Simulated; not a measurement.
# CuAu: lattice vibrations and screening, part 4 of 4

Aim: for CuAu, find the equilibrium cell, tighten the relaxation for response calculations, compute the phonons at Γ and, if it has a gap, its response to an electric field and read the electric field gradients at the nuclei.

DFT PBEsol, scalar-relativistic, plane waves, PAW. Earlier steps stand in the parts before.

**5. Linear response at Γ**

input.yaml

```yaml
crystal:
  lattice:
    - [2.8202196264, 0.0, 0.0]
    - [0.0, 2.8202196264, 0.0]
    - [0.0, 0.0, 3.575068351]
  atoms:
    - { symbol: Cu, position: [0.5, 0.5, 0.5] }
    - { symbol: Au, position: [0.0, 0.0, 0.0] }
basis:
  ecutwfc: 420
kpoints:
  mp_grid: { grid: [14, 14, 12] }
hamiltonian:
  xc: pbesol
scf:
  occupations: { method: fermi_dirac, width: 0.15 }
output:
  eigenvalues: true
phonons:
  method: dfpt
  eigenvectors: true
```

Started as:

```
$ dft run input.yaml --threads 1 --pin off --max-ram 2560MiB --backend cpu --events-out ev --progress --plain --runs-dir out
```

Log:

```text
Warning: RAYON_NUM_THREADS=1 ignored (pool sized by the plan → 1); use --threads N
zone centre: on kpoints.mp_grid the ground state, and the responses unless they are solved on pairs of k-points, stand on 448 of the mesh's 2352 k-points, reduced under 8 symmetry operations, with k and −k counted as one. Each operation leaves every solved displacement unchanged or reverses it
Engine: dft, aarch64-unknown-linux-gnu
Pseudopotentials: kind: paw
Pseudopotential: Cu, paw, valence charge 19, recommended cutoff 420 eV (normal), Cu.paw
Pseudopotential: Au, paw, valence charge 19, recommended cutoff 420 eV (normal), Au.paw
Functional definition: PBEsol
  exchange = pbesol_x
  correlation = pbesol_c
Crystal: 2 atoms, lattice volume = 28.435 Å³
Basis set: ecut = 420 eV, 543 PW (Γ), exchange–correlation on 40×40×48 points (8 copies of the dense FFT grid, shifted against one another)
Bands: 23, of which v1, the nominal top of the filled ones, is band 19 counted from 1 (18 counted from 0)
Symmetry: 16 space group operations
k-points: 448 of 2352 (irreducible under 8 space group operations)
Non-local potential: Cu, projectors of the file, l = 0: 3, l = 1: 2, l = 2: 3, l = 3: 1
Non-local potential: Au, projectors of the file, l = 0: 3, l = 1: 2, l = 2: 2, l = 3: 1
PAW form: soft (Blöchl's): semilocal exchange-correlation on the pseudo side does not see the compensation charge
PAW frozen core: Cu, regenerated for the run's functional, and the local potential with it (the file was generated under x = pbe(κ = 0.804, μ = 0.2195149727645171), c = pbe(β = 0.06672455060314922))
PAW frozen core: Au, regenerated for the run's functional, and the local potential with it (the file was generated under x = pbe(κ = 0.804, μ = 0.2195149727645171), c = pbe(β = 0.06672455060314922))
PAW one-centre angular grid: Cu, 590 points (default); XC on 64 Gauss nodes
PAW one-centre angular grid: Au, 590 points (default); XC on 64 Gauss nodes
Initial density: superposition of atomic densities (neutral atoms: chi_scale 0, normalization atom), corrected by the library's trained network
Initial wavefunctions: pseudopotential atomic-orbital guess
Functional: x = pbesol(κ = 0.804, μ = 0.12345679012345678), c = pbesol(β = 0.046)
SCF iter   1: F=—  HF=-19596.015821 eV  |F-HF|=—  |Δ(HF+E_count)|=         —  Δρ=1.81e-2  dr2=5.60e-2  ethr=1.77e-3  ⟨swp⟩=4.9  Hψ=38151  notcnv=0
preconditioner: auto → Kerker (q_TF=auto, 2.863 Å⁻¹)  [metal: Δε(μ)=0.050 eV  Ē_g=10.797 eV  σ=0.150 eV  W_gap=0.08  n_scr=14 (ndim 8)  ℏωp=32.7 eV  f_vac=0.000  D(μ)=0.57/eV (n_scr^D=2)]
SCF iter   2: F=—  HF=-19596.006457 eV  |F-HF|=—  |Δ(HF+E_count)|=   9.36e-3  Δρ=3.11e-3  dr2=2.25e-3  ethr=1.47e-4  ⟨swp⟩=2.0  Hψ=16930  notcnv=0  defer=2
SCF iter   3: F=—  HF=-19596.005696 eV  |F-HF|=—  |Δ(HF+E_count)|=   7.61e-4  Δρ=2.31e-3  dr2=1.31e-3  ethr=5.92e-6  ⟨swp⟩=2.7  Hψ=18290  notcnv=0  defer=2
SCF iter   4: F=—  HF=-19596.005318 eV  |F-HF|=—  |Δ(HF+E_count)|=   3.78e-4  Δρ=3.28e-4  dr2=3.84e-5  ethr=3.46e-6  ⟨swp⟩=2.6  Hψ=14437  notcnv=0  defer=2
SCF iter   5: F=—  HF=-19596.005345 eV  |F-HF|=—  |Δ(HF+E_count)|=   2.65e-5  Δρ=1.14e-4  dr2=3.36e-6  ethr=1.01e-7  ⟨swp⟩=2.1  Hψ=14135  notcnv=0  defer=2
SCF iter   6: F=—  HF=-19596.005338 eV  |F-HF|=—  |Δ(HF+E_count)|=   6.60e-6  Δρ=3.08e-5  dr2=4.02e-7  ethr=8.83e-9  ⟨swp⟩=2.2  Hψ=18353  notcnv=0  defer=2
SCF iter   7: F=—  HF=-19596.005338 eV  |F-HF|=—  |Δ(HF+E_count)|=   8.61e-8  Δρ=1.07e-5  dr2=6.31e-8  ethr=1.06e-9  ⟨swp⟩=2.3  Hψ=16779  notcnv=0  defer=2
SCF iter   8: F=—  HF=-19596.005338 eV  |F-HF|=—  |Δ(HF+E_count)|=   1.77e-8  Δρ=2.45e-6  dr2=1.91e-9  ethr=1.66e-10  ⟨swp⟩=2.2  Hψ=13676  notcnv=0  defer=2
SCF iter   9: F=—  HF=-19596.005338 eV  |F-HF|=—  |Δ(HF+E_count)|=  6.33e-10  Δρ=6.33e-7  dr2=1.36e-10  ethr=5.03e-12  ⟨swp⟩=2.2  Hψ=16317  notcnv=0  defer=2
SCF iter  10: F=-19596.005338 eV  HF=-19596.005338 eV  |F-HF|=3.64e-12  |Δ(HF+E_count)|=  2.55e-11  Δρ=1.80e-7  dr2=8.41e-12  ethr=1.00e-12  ⟨swp⟩=4.1  Hψ=46230  notcnv=0
SCF 1 converged in 10 iterations: F = -19596.005338 eV  dr2 = 8.41e-12
DFPT response loops at Γ: preconditioner auto → Kerker (q_TF=auto, 2.863 Å⁻¹) (partly filled bands, converged f_vac=0.000); β = 1.00, the filter's whole step (`scf.mixing.beta` (0.50) is not read by the response loops under this deck's `scf.mixing.preconditioner`; to damp them name `kerker` or `kerker_dos`, under which they read `scf.mixing.beta`, and type it under 1.00, their step now; both keys bind the ground state too); Broyden in place of MSR1
SCF converged after 10 iterations
Free energy (F): -19596.005338 eV
Harris-Foulkes:  -19596.005338 eV  (|F-HF|=3.64e-12)
Internal energy: -19595.963688 eV  (E = F + TS)
E sigma→0 (E₀):  -19595.984513 eV
Entropy (-TS):   -0.041650 eV (-20.825 meV/atom)
Fermi energy:    19.380564 eV
--- Per-component energies (eV) ---
  E_band       = -543.606269
  E_kinetic    = 905.066829
  E_local      = -5820.299821  (includes V_loc(G=0)·N_el)
  E_nonlocal   = 472.735818
  E_hartree    = 2554.391004
  E_xc         = -315.786126
  E_vxc        = -390.248126  (∫ρ·V_xc dr)
  E_paw        = -11195.465162  (= ΣΔE_a)
  E_vpaw       = -819.644568  (= ΣTr[D̂ρ^β])
  E_aug_tail   = 0.001574  (compensation charges beyond the density's cutoff)
  E_ewald      = -6197.123484
  E_core_change = 0.515681  (= ΣΔE_core)
  E_smearing   = -0.041650  (= −TS)
  E_closure    = 0.000000  (closes the sum)
  Σ components = -19596.005338   (vs F -19596.005338, Δ=0.00e0)
--- Band table (eV; the first three rows and the last of 448) ---
  k-point 0: bands = ["-92.6397", "-86.5538", "-50.1841", "-50.1663", "-50.1663", "-37.9289", "-37.8758", "-37.8758", "9.3267", "12.6641", "12.7946", "15.2026", "15.2026", "16.2342", "16.5667", "17.2706", "17.6954", "17.9219", "17.9219", "21.8821", "28.2295", "29.0060", "29.0060"]
  k-point 1: bands = ["-92.6397", "-86.5538", "-50.1842", "-50.1663", "-50.1663", "-37.9295", "-37.8758", "-37.8758", "9.4186", "12.6835", "12.8281", "15.2188", "15.2188", "16.2509", "16.5379", "17.2478", "17.6761", "17.8593", "17.8593", "21.3083", "28.9381", "29.1873", "29.1873"]
  k-point 2: bands = ["-92.6398", "-86.5538", "-50.1843", "-50.1663", "-50.1663", "-37.9311", "-37.8758", "-37.8758", "9.6874", "12.7379", "12.9222", "15.2662", "15.2662", "16.2989", "16.4578", "17.1799", "17.6211", "17.6890", "17.6890", "20.0582", "29.7122", "29.7122", "30.5874"]
  k-point 447: bands = ["-92.6376", "-86.5424", "-50.1823", "-50.1823", "-50.1817", "-38.0133", "-38.0133", "-37.9098", "12.6884", "13.4846", "13.4846", "15.7790", "16.0715", "16.0715", "16.2640", "17.2176", "17.6635", "17.6892", "24.5992", "24.9173", "24.9173", "25.4653", "26.1801"]
--- Phonons (Γ-DFPT): 4 representative perturbations + reference, on 448 of 2352 k-points (Σ response iterations 15) ---
  k mesh reduced under 8 symmetry operations, with k and −k counted as one. Each operation leaves every solved displacement unchanged or reverses it
  ASR residual: 2.282e-4 → 0.000e0 eV/Å²; symmetrization residual: 8.483e-6 eV/Å²
  ASR residual per site (eV/Å²): 2.28e-4 1.71e-4
  Γ frequencies (cm⁻¹): 0.00 0.00 0.00 151.33 151.33 203.88
  non-analytic LO–TO correction: not included (Born effective charges unavailable; polar crystals: no LO–TO splitting at Γ)
```

It took 3.6 min on 1 thread of Arm Neoverse N1, shared host; peak memory 1.1 GiB.

Optical levels at the zone centre, without the three acoustic modes (i: imaginary):

| cm⁻¹ | modes |
| --- | --- |
| 151 | 2 |
| 204 | 1 |

Displacements in the lowest optical mode (151 cm⁻¹), eigenvector over the root of the mass, scaled so that the longest move is 1. It is one member of a degenerate level, so its direction within the level is arbitrary.

| atom | x | y | z |
| --- | --- | --- | --- |
| Cu1 | 1.00 | 0.00 | 0.00 |
| Au2 | -0.32 | 0.00 | 0.00 |

Displacements in the highest mode (204 cm⁻¹), eigenvector over the root of the mass, scaled so that the longest move is 1.

| atom | x | y | z |
| --- | --- | --- | --- |
| Cu1 | 0.00 | 0.00 | 1.00 |
| Au2 | 0.00 | 0.00 | -0.32 |

**6. Electric field gradients at the nuclei**

Changes to input.yaml since step 5:

```diff
@@ -17,5 +17,11 @@
 output:
+  forces: true
+  stress: true
   eigenvalues: true
-phonons:
-  method: dfpt
-  eigenvectors: true
+  efg: {}
+checkpoint:
+  read: start.run
+  write: ck
+  compress: false
+  write_wavefunctions: false
+  write_every: 100000
```

Started as:

```
$ dft run input.yaml --threads 1 --pin off --max-ram 2560MiB --backend cpu --events-out ev --progress --plain --runs-dir out
```

Log, shortened:

```text
Warning: RAYON_NUM_THREADS=1 ignored (pool sized by the plan → 1); use --threads N
Au: output.efg is read without spin–orbit coupling, which moves field gradients at and beside such atoms by some per cent and up to a factor of two; PAW files take it under magnetization.noncollinear and magnetization.spin_orbit
[...]
Pseudopotentials: kind: paw
Pseudopotential: Cu, paw, valence charge 19, recommended cutoff 420 eV (normal), Cu.paw
[...]
  P = ⅓ Tr σ = -0.0019 GPa (-0.019 kbar)
--- PAW observables at the nuclei: V_zz in 10²¹ V/m², potentials from the cell's mean, atoms counted from 1 ---
  atom   1  Cu V_zz =    -0.833263   η = 0.0000   by run symmetry: allowed
            electrostatic potential = -3767.194741 V   contact ρ = none
  atom   2  Au V_zz =    +5.638710   η = 0.0000   by run symmetry: allowed
            electrostatic potential = -16459.694935 V   contact ρ = none
--- Band table (eV; the first three rows and the last of 252) ---
[... band rows left out ...]
[...]
```

Wall time 14 s (1 thread of Arm Neoverse N1, shared host); peak memory 0.47 GiB.

One row a distinct site:

```
atom  V_zz (10²¹ V/m²)     η
 Cu1            -0.833  0.00
 Au2              5.64  0.00
```

**7. Results**

This closing draws on all 4 parts. Changes of volume or cell count from the first structure of part 1.

| quantity | value |
| --- | --- |
| relaxed cell | a = 2.820 Å, b = 2.820 Å, c = 3.575 Å, α = 90.00°, β = 90.00°, γ = 90.00° |
| space group (0.01 Å) | P4/mmm (No. 123) |
| volume | 14.22 Å³/atom |
| formation energy (elements from runs with the same settings, not shown) | -0.06 eV/atom |
| optical modes at Γ | 151 to 204 cm⁻¹ |
| largest V_zz, in size | 5.64 ×10²¹ V/m² at Au |

**Reading.** The relaxed volume is 2.3 % smaller than at the start. The shape changed too: the edges of the input's cell moved by +0.3, +0.3, -3.0 %. All optical modes at Γ are real, so no distortion that keeps the cell lowers the energy to second order; that says nothing of other wave vectors. The largest field gradient is at Au2 (5.64 ×10²¹ V/m²); where the nucleus has a quadrupole moment, the product sets the coupling seen in NMR or NQR. η is zero at all sites: each lies on an axis of threefold or higher symmetry, or has no gradient. Spin-orbit coupling is left out, which matters for gradients at heavy nuclei. Spin-orbit coupling is left out for Au. For a metal these values are sensitive to the k mesh.
